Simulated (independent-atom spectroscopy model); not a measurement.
# Ce3Al4Si6: what X-rays and electrons would show

Ahead of a measurement on Ce3Al4Si6, estimate its fluorescence spectrum, its electron mean free paths, its thin-foil X-ray spectrum and its X-ray refractive index.

Method: independent atoms, textbook formulas over atomic cross sections; no chemical shifts or fine structure; level and line energies, yields and scattering factors come from tables; computed with independent-atom spectroscopy model, version 2.

## (1) The sample

```
formula          : Ce3Al4Si6
density          : 4.364 g/cm³ (from a DFT-relaxed cell)
molar mass       : 696.78 g/mol
atoms per volume : 49.0 per nm³
```

```csv
element,atoms (%),mass (%)
Ce,23.1,60.3
Al,30.8,15.5
Si,46.2,24.2
```

## (2) Fluorescence lines

Model: primary fluorescence of a thick sample under monochromatic X-rays (Sherman equation, cascade cross sections of xraylib); no secondary enhancement or detector response; lines over 1 keV and 0.3 percent, close pairs merged; depth is the 1/e depth of the way in and out.

Given to the script:

```json
{
  "elements": ["Ce", "Al", "Si"],
  "counts": [3, 4, 6],
  "density": 4.364,
  "photon_energy": 8.048,
  "incidence_angle": 30,
  "take_off_angle": 60
}
```

Units: density in g/cm³, photon_energy in keV, incidence_angle in degrees, take_off_angle in degrees.

## (3) Electron mean free paths

Model: electron mean free paths: inelastic by TPP-2M with the stated gap parameter, elastic and transport from Dirac partial-wave cross sections of free atoms, attenuation length as the inelastic path times 1 - 0.738 albedo.

Given to the script:

```json
{
  "elements": ["Ce", "Al", "Si"],
  "counts": [3, 4, 6],
  "density": 4.364,
  "electron_energy": [173.0, 200.0, 246.0, 700.0, 1200.0, 1400.0, 2000.0, 5000.0],
  "valence_electrons": 63,
  "tpp_gap_parameter": 0.0
}
```

Units: density in g/cm³, electron_energy in eV, tpp_gap_parameter in eV.

## (4) Thin-foil X-ray spectrum

Model: thin-foil X-ray emission: photons = atoms x relativistic binary-encounter-Bethe cross section (averaged denominator) with Coster-Kronig feeding x tabulated yield and branching; no absorption or detector response; main K, L (from Ca) and M (from Gd) lines over 0.5 percent, close pairs merged.

Given to the script:

```json
{
  "elements": ["Ce", "Al", "Si"],
  "counts": [3, 4, 6],
  "density": 4.364,
  "beam_energy": 200.0,
  "range_end": 40
}
```

Units: density in g/cm³, beam_energy in keV, range_end in keV.

## (5) Optical constants in the X-ray range

Model: refractive index n = 1 - delta + i beta from Henke atomic scattering factors, independent atoms (rough under about 100 eV); 1/e length of the intensity, critical angle sqrt(2 delta) where beta is under 0.3 delta.

Given to the script:

```json
{
  "elements": ["Ce", "Al", "Si"],
  "counts": [3, 4, 6],
  "density": 4.364,
  "photon_energy": [104.0, 277.0, 524.9, 929.7, 1060.0, 1253.6, 2050.0, 8047.8, 17479.3]
}
```

Units: density in g/cm³, photon_energy in eV.

What does the calculation give? Wanted: strongest fluorescence line; depth of that line; free-electron plasmon energy; strongest thin-foil line.

As calculated:

```
                    quantity                value
 strongest fluorescence line  Ce Lα1+2, 4.838 keV
          depth of that line              2.83 μm
   inelastic path at 1200 eV              2.45 nm
    attenuation length there              2.10 nm
free-electron plasmon energy              18.1 eV
    strongest thin-foil line  Si Kα1+2, 1.740 keV
            δ, β at 17479 eV   2.64e-06, 7.51e-08
      1/e length at 17479 eV              75.2 μm
        critical angle there               0.132°
```

What this shows: The strongest feature of the fluorescence is Ce Lα1+2 at 4.838 keV. With 23 % of the atoms, Ce carries 99 % of the listed signal. Three attenuation lengths at 1200 eV make 6.3 nm, the depth that gives 95 % of the signal at normal exit. Above that the inelastic path grows about as energy to the power 0.81. The strongest feature of the thin-foil spectrum is Si Kα1+2 at 1.740 keV. With 23 % of the atoms, Ce carries 41 % of the listed signal. From 104.0 to 17479 eV the 1/e length grows by a factor of 1200. Bonding is absent from the model, so shifts and fine structure near edges are missing.
